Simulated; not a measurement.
# ZrO2: a line through a two-coordinate scan

One line of a two-coordinate grid on ZrO₂ (I4_1/amd, No. 141; 6 atoms in the cell): shift of O3 along [0 0 1] is varied, at c/a of the conventional cell at fixed volume = 2.432.

Program: an electronic-structure code. Level of theory: DFT PBEsol, scalar-relativistic, plane waves, PAW. These are calculated values, not measurements.

15 further runs of the same task are left out: 15 set aside as unsound or not needed.

**1. The starting structure**

The structure is tetragonal, space group I4_1/amd (No. 141). The conventional cell has a = 3.999 Å, b = 3.999 Å, c = 10.649 Å, α = 90.00°, β = 90.00°, γ = 90.00°. Zr (site symmetry -4m2) is surrounded by 6 O at 2.07 to 2.14 Å. O (site symmetry 2mm) is surrounded by 3 Zr at 2.07 to 2.14 Å.

Coordinates:

```cif
data_structure
_symmetry_space_group_name_H-M 'P 1'
_symmetry_Int_Tables_number 1
_cell_length_a 6.0288
_cell_length_b 6.0288
_cell_length_c 6.0288
_cell_angle_alpha 141.262
_cell_angle_beta 141.262
_cell_angle_gamma 55.942
_cell_volume 85.15
loop_
_atom_site_label
_atom_site_type_symbol
_atom_site_fract_x
_atom_site_fract_y
_atom_site_fract_z
_atom_site_occupancy
Zr1 Zr 0.00000 0.00000 0.00000 1
Zr2 Zr 0.75000 0.25000 0.50000 1
O1 O 0.79860 0.79860 0.00000 1
O2 O 0.20140 0.20140 0.00000 1
O3 O 0.95140 0.45140 0.50000 1
O4 O 0.54860 0.04860 0.50000 1
```

It goes back to an entry of the Materials Project, which need not be the stable form.

It is the result of an earlier relaxation at this level (volume 14.19 Å³/atom; gap on the mesh: 3.90 eV).

**2. The scan**

Atoms count from 1 in the order of the input.

The energy is mapped over a free internal coordinate and the cell.

- shift of O3 along [0 0 1], its symmetry partners moved as symmetry demands (measured in the relaxed cell): 7 values from −0.15 to 0.15 Å
- c/a of the conventional cell at fixed volume: 7 values from 2.317 to 3.009

Nothing else is relaxed (all other coordinates fixed). Energies count from the relaxed crystal. Points are written as (first, second).

**3. The run at (−0.10 Å, 2.432)**

The input, input.yaml:

```yaml
crystal:
  lattice:
    - [-2.0607922315, 2.0607922315, 5.0122588655]
    - [2.0607922315, -2.0607922315, 5.0122588655]
    - [2.0607922315, 2.0607922315, -5.0122588655]
  atoms:
    - { symbol: Zr, position: [0.0, 0.0, 0.0] }
    - { symbol: Zr, position: [0.75, 0.25, 0.5] }
    - { symbol: O, position: [0.7892101177, 0.7892101177, 0.0] }
    - { symbol: O, position: [0.2107898823, 0.2107898823, 0.0] }
    - { symbol: O, position: [0.9607898823, 0.4607898823, 0.5] }
    - { symbol: O, position: [0.5392101177, 0.0392101177, 0.5] }
basis:
  ecutwfc: 520.0
kpoints:
  mp_grid: { grid: [8, 8, 8] }
hamiltonian:
  xc: pbesol
  pseudopotentials: { kind: paw }
scf:
  occupations: { method: gaussian, width: 0.05 }
output:
  forces: true
  stress: true
  eigenvalues: true
```

Launch:

```
> dft run input.yaml --threads 2 --pin off --max-ram 4096MiB --backend cpu --events-out ev --progress --plain --runs-dir out
```

What it wrote (excerpt; [...] marks lines left out):

```text
Warning: RAYON_NUM_THREADS=2 ignored (pool sized by the plan → 2); use --threads N
[...]
Pseudopotentials: kind: paw
Pseudopotential: Zr, paw, valence charge 12, recommended cutoff 420 eV (normal), Zr.paw
Pseudopotential: O, paw, valence charge 6, recommended cutoff 420 eV (normal), O.paw
Functional definition: PBEsol
[...]
Crystal: 6 atoms, lattice volume = 85.146 Å³
Basis set: ecut = 520 eV, 2323 PW (Γ), exchange–correlation on 90×90×90 points (8 copies of the dense FFT grid, shifted against one another)
Bands: 30, of which v1, the nominal top of the filled ones, is band 24 counted from 1 (23 counted from 0)
Symmetry: 16 space group operations
Space group: I41/amd (ITA 141), of the structure as read, at distance tolerance 4.4e-5 Å
k-points: 59 of 512
[...]
SCF iter   1: F=—  HF=-10511.126247 eV  |F-HF|=—  |Δ(HF+E_count)|=         —  Δρ=1.48e-2  dr2=1.52e-1  ethr=1.77e-3  ⟨swp⟩=5.6  Hψ=7497  notcnv=0
[...]
SCF iter   7: F=-10511.091419 eV  HF=-10511.091419 eV  |F-HF|=8.32e-9  |Δ(HF+E_count)|=   3.50e-7  Δρ=2.60e-6  dr2=5.06e-9  ethr=2.08e-10  ⟨swp⟩=7.2  Hψ=7094  notcnv=0
[...]
SCF converged after 7 iterations
Free energy (F): -10511.091419 eV
[...]
E sigma→0 (E₀):  -10511.091419 eV
Fermi energy:    8.654830 eV
[...]
--- Forces (eV/Å), atoms counted from 1 ---
  atom   1  Zr    -0.00000000    -0.00000000     0.00000000
  atom   2  Zr     0.00000000    -0.00000000     0.00000000
  atom   3  O      0.00000000     0.00000000     0.23936109
  atom   4  O     -0.00000000    -0.00000000    -0.23936109
  atom   5  O      0.00000000     0.00000000    -0.23936109
  atom   6  O     -0.00000000    -0.00000000     0.23936109
[...]
--- Stress (GPa, compression-positive) ---
       -5.124375       0.000000      -0.000000
        0.000000      -5.124375       0.000000
       -0.000000      -0.000000       2.479416
  P = ⅓ Tr σ = -2.5898 GPa (-25.898 kbar)
--- Band table (eV; the first three rows and the last of 59) ---
[...]
```

Run time: 11 s. Hardware: 2 threads of Arm Neoverse N1, shared host; peak memory 0.49 GiB.

Energy on the map's scale: 28 meV/atom.

**4. The run at (−0.05 Å, 2.432)**

input.yaml, as its differences from that of step 3:

```diff
@@ -8,6 +8,6 @@
     - { symbol: Zr, position: [0.75, 0.25, 0.5] }
-    - { symbol: O, position: [0.7892101177, 0.7892101177, 0.0] }
-    - { symbol: O, position: [0.2107898823, 0.2107898823, 0.0] }
-    - { symbol: O, position: [0.9607898823, 0.4607898823, 0.5] }
-    - { symbol: O, position: [0.5392101177, 0.0392101177, 0.5] }
+    - { symbol: O, position: [0.7939053964, 0.7939053964, 0.0] }
+    - { symbol: O, position: [0.2060946036, 0.2060946036, 0.0] }
+    - { symbol: O, position: [0.9560946036, 0.4560946036, 0.5] }
+    - { symbol: O, position: [0.5439053964, 0.0439053964, 0.5] }
 basis:
```

Launch:

```
> dft run input.yaml --threads 2 --pin off --max-ram 4096MiB --backend cpu --events-out ev --progress --plain --runs-dir out
```

What it wrote (excerpt; [...] marks lines left out):

```text
Warning: RAYON_NUM_THREADS=2 ignored (pool sized by the plan → 2); use --threads N
[...]
Pseudopotentials: kind: paw
Pseudopotential: Zr, paw, valence charge 12, recommended cutoff 420 eV (normal), Zr.paw
Pseudopotential: O, paw, valence charge 6, recommended cutoff 420 eV (normal), O.paw
Functional definition: PBEsol
[...]
Crystal: 6 atoms, lattice volume = 85.146 Å³
Basis set: ecut = 520 eV, 2323 PW (Γ), exchange–correlation on 90×90×90 points (8 copies of the dense FFT grid, shifted against one another)
Bands: 30, of which v1, the nominal top of the filled ones, is band 24 counted from 1 (23 counted from 0)
Symmetry: 16 space group operations
Space group: I41/amd (ITA 141), of the structure as read, at distance tolerance 4.4e-5 Å
k-points: 59 of 512
[...]
SCF iter   1: F=—  HF=-10511.097585 eV  |F-HF|=—  |Δ(HF+E_count)|=         —  Δρ=1.43e-2  dr2=1.40e-1  ethr=1.77e-3  ⟨swp⟩=5.4  Hψ=7517  notcnv=0
[...]
SCF iter   7: F=-10511.065870 eV  HF=-10511.065870 eV  |F-HF|=9.32e-9  |Δ(HF+E_count)|=   3.27e-7  Δρ=2.52e-6  dr2=4.73e-9  ethr=2.08e-10  ⟨swp⟩=7.0  Hψ=6993  notcnv=0
[...]
SCF converged after 7 iterations
Free energy (F): -10511.065870 eV
[...]
E sigma→0 (E₀):  -10511.065870 eV
Fermi energy:    8.628814 eV
[...]
--- Forces (eV/Å), atoms counted from 1 ---
  atom   1  Zr     0.00000000    -0.00000000     0.00000000
  atom   2  Zr     0.00000000    -0.00000000     0.00000000
  atom   3  O     -0.00000000    -0.00000000    -0.53829197
  atom   4  O     -0.00000000    -0.00000000     0.53829197
  atom   5  O     -0.00000000    -0.00000000     0.53829197
  atom   6  O      0.00000000    -0.00000000    -0.53829197
[...]
--- Stress (GPa, compression-positive) ---
       -5.207648       0.000000      -0.000000
        0.000000      -5.207648      -0.000000
        0.000000       0.000000      10.439396
  P = ⅓ Tr σ = 0.0080 GPa (0.080 kbar)
--- Band table (eV; the first three rows and the last of 59) ---
[...]
```

Wall time 11 s (2 threads of Arm Neoverse N1, shared host); peak memory 0.49 GiB.

Energy on the map's scale: 32 meV/atom.

**5. The run at (0.00 Å, 2.432)**

input.yaml, as its differences from that of step 4:

```diff
@@ -8,6 +8,6 @@
     - { symbol: Zr, position: [0.75, 0.25, 0.5] }
-    - { symbol: O, position: [0.7939053964, 0.7939053964, 0.0] }
-    - { symbol: O, position: [0.2060946036, 0.2060946036, 0.0] }
-    - { symbol: O, position: [0.9560946036, 0.4560946036, 0.5] }
-    - { symbol: O, position: [0.5439053964, 0.0439053964, 0.5] }
+    - { symbol: O, position: [0.7986006751, 0.7986006751, 0.0] }
+    - { symbol: O, position: [0.2013993249, 0.2013993249, 0.0] }
+    - { symbol: O, position: [0.9513993249, 0.4513993249, 0.5] }
+    - { symbol: O, position: [0.5486006751, 0.0486006751, 0.5] }
 basis:
```

Launch:

```
> dft run input.yaml --threads 2 --pin off --max-ram 4096MiB --backend cpu --events-out ev --progress --plain --runs-dir out
```

What it wrote (excerpt; [...] marks lines left out):

```text
Warning: RAYON_NUM_THREADS=2 ignored (pool sized by the plan → 2); use --threads N
[...]
Pseudopotentials: kind: paw
Pseudopotential: Zr, paw, valence charge 12, recommended cutoff 420 eV (normal), Zr.paw
Pseudopotential: O, paw, valence charge 6, recommended cutoff 420 eV (normal), O.paw
Functional definition: PBEsol
[...]
Crystal: 6 atoms, lattice volume = 85.146 Å³
Basis set: ecut = 520 eV, 2323 PW (Γ), exchange–correlation on 90×90×90 points (8 copies of the dense FFT grid, shifted against one another)
Bands: 30, of which v1, the nominal top of the filled ones, is band 24 counted from 1 (23 counted from 0)
Symmetry: 16 space group operations
Space group: I41/amd (ITA 141), of the structure as read, at distance tolerance 4.4e-5 Å
k-points: 59 of 512
[...]
SCF iter   1: F=—  HF=-10510.906214 eV  |F-HF|=—  |Δ(HF+E_count)|=         —  Δρ=1.38e-2  dr2=1.29e-1  ethr=1.77e-3  ⟨swp⟩=5.5  Hψ=7541  notcnv=0
[...]
SCF iter   7: F=-10510.877392 eV  HF=-10510.877392 eV  |F-HF|=9.78e-9  |Δ(HF+E_count)|=   3.08e-7  Δρ=2.44e-6  dr2=4.66e-9  ethr=2.08e-10  ⟨swp⟩=7.3  Hψ=7055  notcnv=0
[...]
SCF converged after 7 iterations
Free energy (F): -10510.877392 eV
[...]
E sigma→0 (E₀):  -10510.877392 eV
Fermi energy:    8.669407 eV
[...]
--- Forces (eV/Å), atoms counted from 1 ---
  atom   1  Zr     0.00000000     0.00000000     0.00000000
  atom   2  Zr    -0.00000000     0.00000000     0.00000000
  atom   3  O      0.00000000     0.00000000    -1.49679543
  atom   4  O     -0.00000000    -0.00000000     1.49679543
  atom   5  O      0.00000000     0.00000000     1.49679543
  atom   6  O     -0.00000000    -0.00000000    -1.49679543
[...]
--- Stress (GPa, compression-positive) ---
       -5.047930       0.000000       0.000000
        0.000000      -5.047930       0.000000
        0.000000       0.000000      20.325676
  P = ⅓ Tr σ = 3.4099 GPa (34.099 kbar)
--- Band table (eV; the first three rows and the last of 59) ---
[...]
```

It took 11 s on 2 threads of Arm Neoverse N1, shared host; peak memory 0.49 GiB.

That is 63 meV/atom from the zero.

**6. Point (0.10 Å, 2.432)**

input.yaml, as its differences from that of step 5:

```diff
@@ -8,6 +8,6 @@
     - { symbol: Zr, position: [0.75, 0.25, 0.5] }
-    - { symbol: O, position: [0.7986006751, 0.7986006751, 0.0] }
-    - { symbol: O, position: [0.2013993249, 0.2013993249, 0.0] }
-    - { symbol: O, position: [0.9513993249, 0.4513993249, 0.5] }
-    - { symbol: O, position: [0.5486006751, 0.0486006751, 0.5] }
+    - { symbol: O, position: [0.8079912325, 0.8079912325, 0.0] }
+    - { symbol: O, position: [0.1920087675, 0.1920087675, 0.0] }
+    - { symbol: O, position: [0.9420087675, 0.4420087675, 0.5] }
+    - { symbol: O, position: [0.5579912325, 0.0579912325, 0.5] }
 basis:
```

Launch:

```
> dft run input.yaml --threads 2 --pin off --max-ram 4096MiB --backend cpu --events-out ev --progress --plain --runs-dir out
```

What it wrote (excerpt; [...] marks lines left out):

```text
Warning: RAYON_NUM_THREADS=2 ignored (pool sized by the plan → 2); use --threads N
[...]
Pseudopotentials: kind: paw
Pseudopotential: Zr, paw, valence charge 12, recommended cutoff 420 eV (normal), Zr.paw
Pseudopotential: O, paw, valence charge 6, recommended cutoff 420 eV (normal), O.paw
Functional definition: PBEsol
[...]
Crystal: 6 atoms, lattice volume = 85.146 Å³
Basis set: ecut = 520 eV, 2323 PW (Γ), exchange–correlation on 90×90×90 points (8 copies of the dense FFT grid, shifted against one another)
Bands: 30, of which v1, the nominal top of the filled ones, is band 24 counted from 1 (23 counted from 0)
Symmetry: 16 space group operations
Space group: I41/amd (ITA 141), of the structure as read, at distance tolerance 4.4e-5 Å
k-points: 59 of 512
[...]
SCF iter   1: F=—  HF=-10509.878856 eV  |F-HF|=—  |Δ(HF+E_count)|=         —  Δρ=1.27e-2  dr2=1.07e-1  ethr=1.77e-3  ⟨swp⟩=5.6  Hψ=7568  notcnv=0
[...]
SCF iter   7: F=-10509.855750 eV  HF=-10509.855750 eV  |F-HF|=1.23e-8  |Δ(HF+E_count)|=   3.24e-7  Δρ=2.47e-6  dr2=5.12e-9  ethr=2.08e-10  ⟨swp⟩=7.4  Hψ=7201  notcnv=0
[...]
SCF converged after 7 iterations
Free energy (F): -10509.855750 eV
[...]
E sigma→0 (E₀):  -10509.855750 eV
Fermi energy:    8.817220 eV
[...]
--- Forces (eV/Å), atoms counted from 1 ---
  atom   1  Zr     0.00000000    -0.00000000     0.00000000
  atom   2  Zr     0.00000000     0.00000000     0.00000000
  atom   3  O      0.00000000    -0.00000000    -4.09954592
  atom   4  O     -0.00000000    -0.00000000     4.09954592
  atom   5  O      0.00000000    -0.00000000     4.09954592
  atom   6  O     -0.00000000    -0.00000000    -4.09954592
[...]
--- Stress (GPa, compression-positive) ---
       -3.828054       0.000000       0.000000
        0.000000      -3.828054       0.000000
        0.000000       0.000000      47.307869
  P = ⅓ Tr σ = 13.2173 GPa (132.173 kbar)
--- Band table (eV; the first three rows and the last of 59) ---
[...]
```

Wall time 11 s (2 threads of Arm Neoverse N1, shared host); peak memory 0.49 GiB.

On the map this point reads 233 meV/atom.

**7. The run at (0.15 Å, 2.432)**

input.yaml, as its differences from that of step 6:

```diff
@@ -8,6 +8,6 @@
     - { symbol: Zr, position: [0.75, 0.25, 0.5] }
-    - { symbol: O, position: [0.8079912325, 0.8079912325, 0.0] }
-    - { symbol: O, position: [0.1920087675, 0.1920087675, 0.0] }
-    - { symbol: O, position: [0.9420087675, 0.4420087675, 0.5] }
-    - { symbol: O, position: [0.5579912325, 0.0579912325, 0.5] }
+    - { symbol: O, position: [0.8126865112, 0.8126865112, 0.0] }
+    - { symbol: O, position: [0.1873134888, 0.1873134888, 0.0] }
+    - { symbol: O, position: [0.9373134888, 0.4373134888, 0.5] }
+    - { symbol: O, position: [0.5626865112, 0.0626865112, 0.5] }
 basis:
```

Launch:

```
> dft run input.yaml --threads 2 --pin off --max-ram 4096MiB --backend cpu --events-out ev --progress --plain --runs-dir out
```

What it wrote (excerpt; [...] marks lines left out):

```text
Warning: RAYON_NUM_THREADS=2 ignored (pool sized by the plan → 2); use --threads N
[...]
Pseudopotentials: kind: paw
Pseudopotential: Zr, paw, valence charge 12, recommended cutoff 420 eV (normal), Zr.paw
Pseudopotential: O, paw, valence charge 6, recommended cutoff 420 eV (normal), O.paw
Functional definition: PBEsol
[...]
Crystal: 6 atoms, lattice volume = 85.146 Å³
Basis set: ecut = 520 eV, 2323 PW (Γ), exchange–correlation on 90×90×90 points (8 copies of the dense FFT grid, shifted against one another)
Bands: 30, of which v1, the nominal top of the filled ones, is band 24 counted from 1 (23 counted from 0)
Symmetry: 16 space group operations
Space group: I41/amd (ITA 141), of the structure as read, at distance tolerance 4.4e-5 Å
k-points: 59 of 512
[...]
SCF iter   1: F=—  HF=-10508.946812 eV  |F-HF|=—  |Δ(HF+E_count)|=         —  Δρ=1.21e-2  dr2=9.53e-2  ethr=1.77e-3  ⟨swp⟩=5.6  Hψ=7568  notcnv=0
[...]
SCF iter   7: F=-10508.926400 eV  HF=-10508.926400 eV  |F-HF|=2.07e-8  |Δ(HF+E_count)|=   3.96e-7  Δρ=3.10e-6  dr2=8.22e-9  ethr=2.08e-10  ⟨swp⟩=7.6  Hψ=7412  notcnv=0
[...]
SCF converged after 7 iterations
Free energy (F): -10508.926400 eV
[...]
E sigma→0 (E₀):  -10508.926400 eV
Fermi energy:    8.915455 eV
[...]
--- Forces (eV/Å), atoms counted from 1 ---
  atom   1  Zr     0.00000000     0.00000000     0.00000000
  atom   2  Zr     0.00000000    -0.00000000     0.00000000
  atom   3  O      0.00000000     0.00000000    -5.82636174
  atom   4  O     -0.00000000     0.00000000     5.82636174
  atom   5  O      0.00000000    -0.00000000     5.82636174
  atom   6  O      0.00000000     0.00000000    -5.82636174
[...]
--- Stress (GPa, compression-positive) ---
       -2.685398       0.000000       0.000000
        0.000000      -2.685398       0.000000
        0.000000       0.000000      65.213891
  P = ⅓ Tr σ = 19.9477 GPa (199.477 kbar)
--- Band table (eV; the first three rows and the last of 59) ---
[...]
```

It took 11 s on 2 threads of Arm Neoverse N1, shared host; peak memory 0.49 GiB.

That is 388 meV/atom from the zero.

**8. What came out**

```
shift of O3 along [0 0 1], its symmetry partners moved as symmetry demands (measured in the relaxed cell) (Å)  step  energy (meV/atom)  slope (meV/atom per Å)  pressure (GPa)  band gap on the k-mesh (eV)  largest force on an atom (eV/Å)
                                                                                                        −0.15     –                 45                    −543            −4.5                         3.29                             0.87
                                                                                                        −0.10     3                 28                    −150            −2.6                         3.43                             0.24
                                                                                                        −0.05     4                 32                     338             0.0                         3.56                             0.54
                                                                                                         0.00     5                 63                     939             3.4                         3.57                             1.50
                                                                                                         0.05     –                128                    1676             7.8                         3.54                             2.67
                                                                                                         0.10     6                233                    2573            13.2                         3.49                             4.10
                                                                                                         0.15     7                388                    3656            19.9                         3.42                             5.83
```

Energies count from the relaxed crystal. Rows without a step come from runs not printed here or follow by symmetry. Slopes come from the forces (and the stress, where the cell changes), not from differences of energies.

**Reading.** Along the line the energy is lowest at −0.10 Å, 28 meV/atom from the zero. Energies and slopes round the minimum, fitted together, put the minimum at −0.083 Å, with a curvature of about 9400 meV/atom per Å². The highest point computed, at 0.15 Å, lies 361 meV/atom above the lowest. This is one cut through a surface in two coordinates; the map's lowest point lies off it. With the other coordinates free, the energies away from the reference would be the same or lower.

These are semilocal Kohn-Sham gaps, which aren't the measured quantity. Such gaps usually fall short of the measured ones.
